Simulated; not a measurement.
**Se3Br: one candidate structure**

Aim: relax Se3Br from this start, structure listed in a database for this formula (I4/mmm, No. 139), and see where it ends.

Program: an electronic-structure code. Level of theory: DFT PBE, scalar-relativistic, plane waves, PAW. These are calculated values, not measurements.

### Step 1. The starting structure

Symmetry: I4/mmm, No. 139, tetragonal system. The conventional cell has a = 3.802 Å, b = 3.802 Å, c = 16.964 Å, α = 90.00°, β = 90.00°, γ = 90.00°. Se (site symmetry -4m2) is surrounded by 4 Se at 2.69 Å. Around Se (site symmetry 4/mmm) lie 4 Br at 2.69 Å. Br (site symmetry 4/mmm) has 4 Se at 2.69 Å as nearest neighbours.

Structure file:

```xyz
4
Lattice="-1.9012 1.9012 8.4819 1.9012 -1.9012 8.4819 1.9012 1.9012 -8.4819" Properties=species:S:1:pos:R:3 pbc="T T T"
Se    1.9012    0.0000    4.2409
Se    0.0000    1.9012    4.2409
Se    0.0000    0.0000    8.4819
Br    0.0000    0.0000    0.0000
```

### Step 2. Probe: one point at the start

The input, input.yaml:

```yaml
crystal:
  lattice:
    - [-1.901242, 1.901242, 8.4819]
    - [1.901242, -1.901242, 8.4819]
    - [1.901242, 1.901242, -8.4819]
  atoms:
    - { symbol: Se, position: [0.25, 0.75, 0.5] }
    - { symbol: Se, position: [0.75, 0.25, 0.5] }
    - { symbol: Se, position: [0.5, 0.5, 0.0] }
    - { symbol: Br, position: [0.0, 0.0, 0.0] }
basis:
  ecutwfc: 420
kpoints:
  mp_grid: { grid: [6, 6, 6] }
hamiltonian:
  xc: pbe
scf:
  occupations: { method: gaussian, width: 0.1 }
  lower_state_search: "off"
output:
  forces: true
  stress: true
  eigenvalues: true
```

Launch:

```sh
$ dft run input.yaml --threads 1 --pin off --max-ram 2560MiB --backend cpu --events-out ev --progress --plain --runs-dir out
```

Log, shortened:

```text
[...]
SCF converged after 8 iterations
Free energy (F): -19189.163892 eV
[...]
E sigma→0 (E₀):  -19189.152647 eV
Entropy (-TS):   -0.022489 eV (-5.622 meV/atom)
Fermi energy:    4.740786 eV
[...]
--- Forces (eV/Å), atoms counted from 1 ---
  atom   1  Se     0.00000000    -0.00000000     0.00000000
  atom   2  Se     0.00000000    -0.00000000     0.00000000
  atom   3  Se    -0.00000000     0.00000000     0.00000000
  atom   4  Br     0.00000000     0.00000000     0.00000000
[...]
--- Stress (GPa, compression-positive) ---
        0.307974      -0.000000       0.000000
       -0.000000       0.307974       0.000000
        0.000000      -0.000000       0.165817
  P = ⅓ Tr σ = 0.2606 GPa (2.606 kbar)
--- Band table (eV; the first three rows and the last of 30) ---
[...]
```

It took 6.6 s on 1 thread of Arm Neoverse V2, shared host; peak memory 0.39 GiB.

From the probe: pressure 0.3 GPa, largest force 0.00 eV/Å, gap on this mesh none (metal). The gap decides the next run's mesh: 18×18×18 points.

### Step 3. Relaxing cell and atoms

input.yaml, as its differences from that of step 2:

```diff
@@ -13,3 +13,3 @@
 kpoints:
-  mp_grid: { grid: [6, 6, 6] }
+  mp_grid: { grid: [18, 18, 18] }
 hamiltonian:
@@ -18,3 +18,2 @@
   occupations: { method: gaussian, width: 0.1 }
-  lower_state_search: "off"
 output:
@@ -23 +22,10 @@
   eigenvalues: true
+  write_density: true
+  write_potential: true
+  elf: true
+  volumetric_format: npy
+relax:
+  adjacent_minimum: "off"
+  f_tol: 0.01
+  max_steps: 80
+  cell: { stress_tol: 0.05 }
```

Launch:

```sh
$ dft run input.yaml --threads 1 --pin off --max-ram 2560MiB --backend cpu --events-out ev --progress --plain --runs-dir out
```

Log:

```text
Warning: RAYON_NUM_THREADS=1 ignored (pool sized by the plan → 1); use --threads N
basis.fft_grid_basis auto: the FFT boxes are laid along the combinations [[1, -1, 0], [0, 1, 0], [1, 0, 1]] of the cell's own vectors, 5.378, 8.898 and 3.802 Å long. The dense box has 36×60×27 points. Along the cell's own vectors, as sized, it would have 60×60×60, 3.70 times as many. Of the 16 symmetry operations that the crystal satisfies within crystal.symmetry.tolerance (time reversal apart; of a slab, those that keep its plane) the dense box along the cell's own vectors carries 16, and the one as laid loses 14 of those. basis.fft_grid_basis: typed keeps the cell's own vectors: state it where this run's energies or levels are differenced outside the engine with another run's, or held beside a run that keeps those vectors. Those combinations have planes normal to reciprocal vector 3, as the cell's own vectors have. Each planar average written beside output.write_density, output.write_potential has a row for each plane of the box: 27. The volumetric files lie along those combinations, not along the cell's own vectors: a cube or XSF file states them, and fields.json those of NumPy files.
Engine: dft, aarch64-unknown-linux-gnu
Pseudopotentials: kind: paw
Pseudopotential: Se, paw, valence charge 16, recommended cutoff 420 eV (normal), Se.paw
Pseudopotential: Br, paw, valence charge 7, recommended cutoff 420 eV (normal), Br.paw
Functional definition: PBE
  parameter kappa = 0.804
  parameter beta = 0.06672455060314922
  exchange = pbe_x(kappa = kappa, mu = beta*pi^2/3)
  correlation = pbe_c(beta = beta)
Crystal: 4 atoms, lattice volume = 122.639 Å³
Basis set: ecut = 420 eV, 2417 PW (Γ), FFT grids on a1−a2, a2, a1+a3, exchange–correlation on 72×120×54 points (8 copies of the dense FFT grid, shifted against one another)
Bands: 33, of which v1, the nominal top of the filled ones, is band 28 counted from 1 (27 counted from 0)
Symmetry: 16 space group operations
Space group: I4/mmm (ITA 139), of the structure as read, at distance tolerance 5.0e-5 Å
k-points: 480 of 5832
Non-local potential: Se, projectors of the file, l = 0: 2, l = 1: 2, l = 2: 3, l = 3: 1
Non-local potential: Br, projectors of the file, l = 0: 2, l = 1: 2, l = 2: 2
PAW form: soft (Blöchl's): semilocal exchange-correlation on the pseudo side does not see the compensation charge
PAW one-centre angular grid: Se, 590 points (default); XC on 64 Gauss nodes
PAW one-centre angular grid: Br, 110 points (default); XC on 64 Gauss nodes
Initial density: superposition of atomic densities (neutral atoms: chi_scale 0, normalization atom), corrected by the library's trained network
Initial wavefunctions: pseudopotential atomic-orbital guess
Functional: x = pbe(κ = 0.804, μ = 0.2195149727645171), c = pbe(β = 0.06672455060314922)
SCF iter   1: F=—  HF=-19189.246019 eV  |F-HF|=—  |Δ(HF+E_count)|=         —  Δρ=5.03e-3  dr2=1.51e-1  ethr=1.77e-3  ⟨swp⟩=5.9  Hψ=63384  notcnv=0
preconditioner: auto → LDOS  [metal: Δε(μ)=0.003 eV  Ē_g=9.878 eV  σ=0.100 eV  W_gap=0.02  n_scr=26 (ndim 8)  ℏωp=16.8 eV  f_vac=0.217  D(μ)=2.62/eV (n_scr^D=12)  β→1.0]
SCF iter   2: F=—  HF=-19189.232377 eV  |F-HF|=—  |Δ(HF+E_count)|=   1.36e-2  Δρ=9.81e-4  dr2=3.02e-3  ethr=2.75e-4  ⟨swp⟩=1.8  Hψ=20255  notcnv=0  defer=375
SCF iter   3: F=—  HF=-19189.232064 eV  |F-HF|=—  |Δ(HF+E_count)|=   3.13e-4  Δρ=3.41e-4  dr2=2.26e-4  ethr=5.49e-6  ⟨swp⟩=2.0  Hψ=20591  notcnv=0  defer=375
SCF iter   4: F=—  HF=-19189.231994 eV  |F-HF|=—  |Δ(HF+E_count)|=   7.06e-5  Δρ=7.08e-5  dr2=1.05e-5  ethr=4.11e-7  ⟨swp⟩=2.0  Hψ=24667  notcnv=0  defer=375
SCF iter   5: F=—  HF=-19189.231969 eV  |F-HF|=—  |Δ(HF+E_count)|=   2.45e-5  Δρ=3.30e-5  dr2=3.45e-6  ethr=1.91e-8  ⟨swp⟩=2.1  Hψ=25481  notcnv=0  defer=375
SCF iter   6: F=-19189.231967 eV  HF=-19189.231967 eV  |F-HF|=2.46e-8  |Δ(HF+E_count)|=   2.12e-6  Δρ=6.07e-6  dr2=5.42e-8  ethr=1.82e-10  ⟨swp⟩=11.0  Hψ=132842  notcnv=0
the search or the solves at the SCF's close seem to have found levels that the self-consistency loop had missed (the run counts 3). By its estimate they hold under 1e-12 electrons; where the run keeps them, the occupations were computed again with them
SCF 1 converged in 6 iterations: F = -19189.231967 eV  dr2 = 5.42e-8
relax step   1: F+E_penalty+E_count = -19189.23196710 eV  Δ(F+E_penalty+E_count) = +0.000e0 eV  max|allowed force component| = 1.016e-20 eV/Å  Δτ_max = 0.0000 Å  P = +0.144 GPa  Ω = 122.639 Å³  (6 SCF iters, dr2 threshold 1.00e-7 eV, accepted)
Crystal: 4 atoms, lattice volume = 123.465 Å³
Basis set: ecut = 420 eV, 2425 PW (Γ), FFT grids on a1−a2, a2, a1+a3, exchange–correlation on 72×120×54 points (8 copies of the dense FFT grid, shifted against one another)
Initial density: handed on by an earlier stage of this run
Initial wavefunctions: those handed on with the density
iter 1 solved again at ethr=1.24e-6 eV; its pass at ethr=3.10e-3 eV (dr2=6.81e-4 eV) is discarded
SCF iter   1: F=—  HF=-19189.232512 eV  |F-HF|=—  |Δ(HF+E_count)|=         —  Δρ=2.85e-4  dr2=7.03e-4  ethr=1.24e-6  ⟨swp⟩=2.2  Hψ=71207  notcnv=0
preconditioner: auto → LDOS  [metal: Δε(μ)=0.002 eV  Ē_g=9.870 eV  σ=0.100 eV  W_gap=0.01  n_scr=26 (ndim 8)  ℏωp=16.7 eV  f_vac=0.215  D(μ)=2.32/eV (n_scr^D=12)  β→1.0]
SCF iter   2: F=—  HF=-19189.232439 eV  |F-HF|=—  |Δ(HF+E_count)|=   7.29e-5  Δρ=7.23e-5  dr2=6.69e-6  ethr=1.24e-6  ⟨swp⟩=1.0  Hψ=15840  notcnv=0
SCF iter   3: F=—  HF=-19189.232412 eV  |F-HF|=—  |Δ(HF+E_count)|=   2.72e-5  Δρ=2.30e-5  dr2=1.42e-6  ethr=1.22e-8  ⟨swp⟩=2.1  Hψ=28231  notcnv=0
SCF iter   4: F=—  HF=-19189.232411 eV  |F-HF|=—  |Δ(HF+E_count)|=   4.12e-7  Δρ=6.85e-6  dr2=1.38e-7  ethr=2.58e-9  ⟨swp⟩=2.0  Hψ=27912  notcnv=0
SCF iter   5: F=-19189.232411 eV  HF=-19189.232411 eV  |F-HF|=4.52e-8  |Δ(HF+E_count)|=   2.62e-8  Δρ=3.22e-6  dr2=2.88e-8  ethr=9.93e-11  ⟨swp⟩=10.0  Hψ=117184  notcnv=0
SCF 2 converged in 5 iterations: F = -19189.232411 eV  dr2 = 2.88e-8
relax step   2: F+E_penalty+E_count = -19189.23241115 eV  Δ(F+E_penalty+E_count) = -4.441e-4 eV  max|allowed force component| = 1.694e-20 eV/Å  Δτ_max = 0.0000 Å  P = -0.013 GPa  Ω = 123.465 Å³  energy of the carried Pulay correction = -4.252e-5 eV  (5 SCF iters, dr2 threshold 5.46e-8 eV, accepted)
Crystal: 4 atoms, lattice volume = 124.703 Å³
Basis set: ecut = 420 eV, 2433 PW (Γ), FFT grids on a1−a2, a2, a1+a3, exchange–correlation on 72×120×54 points (8 copies of the dense FFT grid, shifted against one another)
iter 1 solved again at ethr=2.45e-6 eV; its pass at ethr=3.10e-3 eV (dr2=1.35e-3 eV) is discarded
SCF iter   1: F=—  HF=-19189.233223 eV  |F-HF|=—  |Δ(HF+E_count)|=         —  Δρ=4.43e-4  dr2=1.45e-3  ethr=2.45e-6  ⟨swp⟩=3.0  Hψ=75451  notcnv=0
preconditioner: auto → LDOS  [metal: Δε(μ)=0.003 eV  Ē_g=9.860 eV  σ=0.100 eV  W_gap=0.01  n_scr=26 (ndim 8)  ℏωp=16.6 eV  f_vac=0.221  D(μ)=2.31/eV (n_scr^D=12)  β→1.0]
SCF iter   2: F=—  HF=-19189.233071 eV  |F-HF|=—  |Δ(HF+E_count)|=   1.52e-4  Δρ=1.15e-4  dr2=1.34e-5  ethr=2.45e-6  ⟨swp⟩=1.2  Hψ=15942  notcnv=0
SCF iter   3: F=—  HF=-19189.233041 eV  |F-HF|=—  |Δ(HF+E_count)|=   3.05e-5  Δρ=2.96e-5  dr2=2.11e-6  ethr=2.44e-8  ⟨swp⟩=2.0  Hψ=23691  notcnv=0
SCF iter   4: F=—  HF=-19189.233040 eV  |F-HF|=—  |Δ(HF+E_count)|=   6.10e-7  Δρ=7.53e-6  dr2=1.52e-7  ethr=3.83e-9  ⟨swp⟩=2.0  Hψ=24808  notcnv=0
SCF iter   5: F=-19189.233040 eV  HF=-19189.233040 eV  |F-HF|=1.44e-8  |Δ(HF+E_count)|=   2.75e-8  Δρ=2.78e-6  dr2=1.15e-8  ethr=6.84e-11  ⟨swp⟩=10.4  Hψ=117484  notcnv=0
SCF 3 converged in 5 iterations: F = -19189.233040 eV  dr2 = 1.15e-8
relax step   3: F+E_penalty+E_count = -19189.23304012 eV  Δ(F+E_penalty+E_count) = -6.290e-4 eV  max|allowed force component| = 3.388e-20 eV/Å  Δτ_max = 0.0000 Å  P = -0.071 GPa  Ω = 124.703 Å³  energy of the carried Pulay correction = -1.015e-4 eV  (5 SCF iters, dr2 threshold 3.76e-8 eV, accepted)
[... 11 lines left out ...]
relax step   4: F+E_penalty+E_count = -19189.23411351 eV  Δ(F+E_penalty+E_count) = -1.073e-3 eV  max|allowed force component| = 1.355e-20 eV/Å  Δτ_max = 0.0000 Å  P = -0.066 GPa  Ω = 127.836 Å³  energy of the carried Pulay correction = -2.441e-4 eV  (6 SCF iters, dr2 threshold 5.86e-8 eV, accepted)
[... 10 lines left out ...]
relax step   5: F+E_penalty+E_count = -19189.23428651 eV  Δ(F+E_penalty+E_count) = -1.730e-4 eV  max|allowed force component| = 1.694e-20 eV/Å  Δτ_max = 0.0000 Å  P = -0.016 GPa  Ω = 129.273 Å³  energy of the carried Pulay correction = -3.067e-4 eV  (5 SCF iters, dr2 threshold 3.25e-8 eV, accepted)
[... 12 lines left out ...]
relax step   6: F+E_penalty+E_count = -19189.23428270 eV  Δ(F+E_penalty+E_count) = +3.813e-6 eV  max|allowed force component| = 6.776e-21 eV/Å  Δτ_max = 0.0000 Å  P = +0.000 GPa  Ω = 129.750 Å³  energy of the carried Pulay correction = -3.272e-4 eV  (7 SCF iters, accepted)
Basis set: ecut = 420 eV, 2481 PW (Γ), FFT grids on a1−a2, a2, a1+a3, exchange–correlation on 72×128×54 points (8 copies of the dense FFT grid, shifted against one another)
Initial wavefunctions: pseudopotential atomic-orbital guess (no wavefunctions were taken with the density)
iter 1 solved again at ethr=8.12e-8 eV; its pass at ethr=3.10e-3 eV (dr2=4.46e-5 eV) is discarded
SCF iter   1: F=—  HF=-19189.207903 eV  |F-HF|=—  |Δ(HF+E_count)|=         —  Δρ=6.94e-4  dr2=1.57e-5  ethr=8.12e-8  ⟨swp⟩=4.0  Hψ=111166  notcnv=0
preconditioner: auto → LDOS  [metal: Δε(μ)=0.003 eV  Ē_g=9.838 eV  σ=0.100 eV  W_gap=0.02  n_scr=26 (ndim 8)  ℏωp=16.3 eV  f_vac=0.247  D(μ)=2.40/eV (n_scr^D=12)  β→1.0]
SCF iter   2: F=—  HF=-19189.234535 eV  |F-HF|=—  |Δ(HF+E_count)|=   2.66e-2  Δρ=3.75e-5  dr2=2.39e-6  ethr=2.86e-8  ⟨swp⟩=3.0  Hψ=23195  notcnv=0
SCF iter   3: F=—  HF=-19189.234536 eV  |F-HF|=—  |Δ(HF+E_count)|=   1.03e-6  Δρ=9.87e-6  dr2=1.53e-7  ethr=4.34e-9  ⟨swp⟩=2.0  Hψ=21430  notcnv=0
SCF iter   4: F=—  HF=-19189.234538 eV  |F-HF|=—  |Δ(HF+E_count)|=   2.20e-6  Δρ=2.79e-6  dr2=1.28e-8  ethr=2.78e-10  ⟨swp⟩=2.1  Hψ=27257  notcnv=0
SCF iter   5: F=—  HF=-19189.234538 eV  |F-HF|=—  |Δ(HF+E_count)|=   8.85e-9  Δρ=5.24e-7  dr2=6.46e-10  ethr=2.33e-11  ⟨swp⟩=2.0  Hψ=29038  notcnv=0
SCF iter   6: F=—  HF=-19189.234538 eV  |F-HF|=—  |Δ(HF+E_count)|=  2.84e-10  Δρ=2.03e-7  dr2=1.08e-10  ethr=1.18e-12  ⟨swp⟩=2.1  Hψ=29063  notcnv=0
SCF iter   7: F=-19189.234538 eV  HF=-19189.234538 eV  |F-HF|=3.64e-12  |Δ(HF+E_count)|=  1.09e-10  Δρ=4.97e-8  dr2=5.11e-12  ethr=1.00e-12  ⟨swp⟩=6.5  Hψ=77347  notcnv=0
SCF 7 converged in 7 iterations: F = -19189.234538 eV  dr2 = 5.11e-12
relax step   7: F+E_penalty+E_count = -19189.23453783 eV  Δ(F+E_penalty+E_count) = -2.551e-4 eV  max|allowed force component| = 1.355e-20 eV/Å  Δτ_max = 0.0000 Å  P = -0.001 GPa  Ω = 129.750 Å³  stress off target by 1.42e-3 GPa  SCF on the basis re-selected at this cell (its energy is not comparable with the rows above)  (7 SCF iters)
basis re-selected at this cell: Δ(F+E_penalty+E_count) = -2.551e-4 eV, ΔP = -0.002 GPa vs the last step (what re-selecting the basis moved, of the pressure what is left beyond the Pulay correction that the steps carried, after the strain that the cell walked since its last selection, with what the two solves' SCF thresholds leave and, on support functions, any second-order correction that the steps lacked; it is no measure of the basis error at this ecutwfc). The dense FFT grid was sized anew with the basis: this SCF ran on 36×64×27 points, the steps before it on 36×60×27, so part of this shift can come from that change (see relax.cell in the input reference). This SCF's stress stands 1.42e-3 GPa from its target on what of the cell is left free (relax.cell.stress_tol is 5.00e-2 GPa) and its largest allowed force component is 1.36e-20 eV/Å (relax.f_tol is 1.00e-2 eV/Å): within both
SCF converged after 7 iterations
Free energy (F): -19189.234538 eV
Harris-Foulkes:  -19189.234538 eV  (|F-HF|=3.64e-12)
Internal energy: -19189.222513 eV  (E = F + TS)
E sigma→0 (E₀):  -19189.228525 eV
Entropy (-TS):   -0.012025 eV (-3.006 meV/atom)
Fermi energy:    4.271389 eV
--- Per-component energies (eV) ---
  E_band       = -1358.223859
  E_kinetic    = 480.510723
  E_local      = -9492.225635  (includes V_loc(G=0)·N_el)
  E_nonlocal   = -1712.371889
  E_hartree    = 4559.055497
  E_xc         = -572.168328
  E_vxc        = -391.640231  (∫ρ·V_xc dr)
  E_paw        = -7983.622923  (= ΣΔE_a)
  E_vpaw       = 639.393948  (= ΣTr[D̂ρ^β])
  E_aug_tail   = -0.001725  (compensation charges beyond the density's cutoff)
  E_ewald      = -4468.398234
  E_smearing   = -0.012025  (= −TS)
  E_closure    = -0.000000  (closes the sum)
  Σ components = -19189.234538   (vs F -19189.234538, Δ=0.00e0)
--- Forces (eV/Å), atoms counted from 1 ---
  atom   1  Se     0.00000000    -0.00000000     0.00000000
  atom   2  Se     0.00000000     0.00000000     0.00000000
  atom   3  Se     0.00000000     0.00000000    -0.00000000
  atom   4  Br     0.00000000     0.00000000     0.00000000
  max |Σ_I F_I| component: 1.36e-20 eV/Å
--- Stress (GPa, compression-positive) ---
       -0.001420       0.000000       0.000000
        0.000000      -0.001420      -0.000000
        0.000000       0.000000      -0.001034
  P = ⅓ Tr σ = -0.0013 GPa (-0.013 kbar)
--- Band table (eV; the first three rows and the last of 480) ---
  k-point 0: bands = ["-43.8582", "-43.8392", "-43.8160", "-43.7943", "-43.6637", "-43.6637", "-43.6532", "-43.6532", "-43.6168", "-43.6142", "-43.6130", "-43.5935", "-43.3580", "-43.3580", "-43.2750", "-12.5385", "-10.7699", "-6.6380", "-5.2591", "-0.6542", "-0.6542", "-0.1289", "0.3176", "0.3176", "0.9503", "4.6440", "5.4623", "6.7284", "6.7284", "7.8680", "7.8680", "8.2226", "8.7524"]
  k-point 1: bands = ["-43.8573", "-43.8388", "-43.8163", "-43.7953", "-43.6637", "-43.6634", "-43.6535", "-43.6532", "-43.6165", "-43.6141", "-43.6130", "-43.5938", "-43.3580", "-43.3580", "-43.2750", "-12.5001", "-10.7169", "-6.7575", "-5.4175", "-0.7364", "-0.4183", "-0.0822", "0.2185", "0.5930", "0.9983", "4.5673", "5.3645", "6.2199", "6.7526", "7.2841", "7.9100", "8.2919", "8.9667"]
  k-point 2: bands = ["-43.8546", "-43.8377", "-43.8172", "-43.7981", "-43.6638", "-43.6624", "-43.6546", "-43.6531", "-43.6154", "-43.6141", "-43.6131", "-43.5948", "-43.3581", "-43.3581", "-43.2749", "-12.3881", "-10.5592", "-7.0573", "-5.8133", "-0.9601", "-0.0477", "0.0558", "0.2218", "1.1404", "1.3374", "4.3612", "5.0465", "5.1020", "5.9702", "6.8349", "8.0336", "8.4837", "9.5745"]
  k-point 479: bands = ["-43.8582", "-43.8392", "-43.8160", "-43.7943", "-43.6637", "-43.6637", "-43.6532", "-43.6532", "-43.6168", "-43.6142", "-43.6130", "-43.5935", "-43.3580", "-43.3580", "-43.2750", "-12.5383", "-10.7703", "-6.6382", "-5.2591", "-0.6546", "-0.6546", "0.0187", "0.3183", "0.3183", "0.7371", "4.6248", "5.4649", "6.7286", "6.7286", "7.8678", "7.8678", "8.7383", "8.8294"]
--- Relaxed structure (6 steps of the walk, 6 accepted, 1 SCFs on fresh bases) ---
  F+E_penalty+E_count = -19189.23453783 eV   max|allowed force component| = 1.355e-20 eV/Å   (the final SCF, on the basis selected at the relaxed cell)
  cell:  # Å, volume = 129.7495 Å³
    - [-1.9028982286961094, 1.9028982286961094, 8.958075619079994]
    - [1.9028982286961094, -1.9028982286961094, 8.958075619079994]
    - [1.9028982286961094, 1.9028982286961094, -8.958075619079994]
  atoms:
    - { symbol: Se, position: [0.24999999999999992, 0.75, 0.5000000000000001] }
    - { symbol: Se, position: [0.75, 0.24999999999999992, 0.5000000000000001] }
    - { symbol: Se, position: [0.4999999999999999, 0.4999999999999999, -2.836804677295788e-35] }
    - { symbol: Br, position: [6.50010220566787e-36, 4.3515893550641856e-36, -1.753124658384675e-35] }
```

Wall time 15 min (1 thread of Arm Neoverse V2, shared host); peak memory 1.5 GiB.

Step by step:

```
step  E - E(step 1) (eV/cell)  largest force component (eV/Å)  pressure (GPa)  volume (Å³)
   1                   0.0000                          0.0000            0.14       122.64
   2                  -0.0004                          0.0000           -0.01       123.47
   3                  -0.0011                          0.0000           -0.07       124.70
   4                  -0.0021                          0.0000           -0.07       127.84
   5                  -0.0023                          0.0000           -0.02       129.27
   6                  -0.0023                          0.0000            0.00       129.75
   7                  -0.0026                          0.0000            0.00       129.75
```

Step 1 is the start. Step 7 repeats the geometry before it on a plane-wave basis chosen anew for that cell, so its energy need not be comparable with the rows above.

Lengths and angles in the start's conventional setting:

|  | before | after | change |
| --- | --- | --- | --- |
| a (Å) | 3.802 | 3.806 | +0.1 % |
| b (Å) | 3.802 | 3.806 | +0.1 % |
| c (Å) | 16.964 | 17.916 | +5.6 % |
| volume (Å³/atom) | 30.66 | 32.44 | +5.8 % |
| shortest distance (Å) | 2.689 | 2.691 | +0.1 % |
| space group (0.01 Å) | I4/mmm | I4/mmm | same |

Forces and stress were held to the start's 16 operations: a distortion of lower symmetry was not tested.

The maps below are laid out on this run's own conventional cell (a, b, c = 3.806, 3.806, 17.916 Å).

Density in a lattice plane of the grid's cell (edges 3.81 and 17.92 Å, at 0.000 of the third edge), which holds Se and Br.

Ten even steps from ' ' (0.01 e/Å³) to '@' (41.50 e/Å³):
```
            
            
            
            
      @@    
            
            
            
            
@@          
            
            
            
            
      @@    
            
            
            
            
            
```
Columns run along the first of these edges and rows up along the second, over one cell in 6 and 20 even steps from the bottom left corner. Atoms in the plane (fractional): Se at (0.50, 0.25), Se at (0.50, 0.75), Se at (0.00, 0.50), Br at (0.00, 0.00).

ELF in the same plane.

Values, 12 rows by 6 columns:
```
0.73 0.46 0.05 0.01 0.05 0.46
0.01 0.09 0.58 0.79 0.58 0.09
0.06 0.38 0.65 0.13 0.65 0.38
0.01 0.08 0.56 0.79 0.56 0.08
0.85 0.66 0.09 0.01 0.09 0.66
0.13 0.63 0.36 0.05 0.36 0.63
0.85 0.66 0.09 0.01 0.09 0.66
0.01 0.08 0.56 0.79 0.56 0.08
0.06 0.38 0.65 0.13 0.65 0.38
0.01 0.09 0.58 0.79 0.58 0.09
0.73 0.46 0.05 0.01 0.05 0.46
0.02 0.60 0.42 0.05 0.42 0.60
```
Columns run along the first of these edges and rows up along the second, over one cell in 6 and 12 even steps from the bottom left corner. Atoms in the plane (fractional): Se at (0.50, 0.25), Se at (0.50, 0.75), Se at (0.00, 0.50), Br at (0.00, 0.00).

Both are smooth fields of the valence electrons: close to the nuclei they are not physical.

Outside the cores ELF peaks at 0.93 beside Br, off the lines to its neighbours, 0.8 Å from Br; 0.91 beside Se, off the lines to its neighbours, 1.0 Å from Se.

(Continued in part 2 of 2.)
